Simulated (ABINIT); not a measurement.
**ZrS: single point with PBEsol**

The system is ZrS.

```xyz
2
Lattice="0.0000 2.6250 2.6250 2.6250 0.0000 2.6250 2.6250 2.6250 0.0000" Properties=species:S:1:pos:R:3 pbc="T T T"
Zr    0.0000    0.0000    0.0000
S     2.6250    2.6250    2.6250
```

| Quantity | Value |
| --- | --- |
| Program | ABINIT 10.8.3 (patched build) |
| Task | single point |
| Functional | PBEsol |
| Potentials or basis | PseudoDojo NC SR PBEsol v0.4.1 standard |
| Cutoff | 789 eV |
| k mesh | 7 × 7 × 7 |
| Occupations | fermi-dirac, width 0.05 eV |
| Spin | no spin polarisation |

```yaml
Pressure: -6.6 GPa
Band_gap_on_the_k_mesh: none (metal or under the smearing width)
Valence_electrons_inside_the_program's_atomic_spheres: Zr 8.43; S 4.02
```

Levels at points of the mesh, in eV from the Fermi level:
```csv
k point,band 7,band 8,band 9,band 10,band 11,band 12
"(0.00, 0.00, 0.00)",-3.47,-3.47,-1.35,-1.35,-1.35,-0.68
```

Wall time 10 s on 1 thread of Intel(R) Xeon(R) 6975P-C (Granite Rapids), with other jobs on the host, peak memory 0.07 GiB.
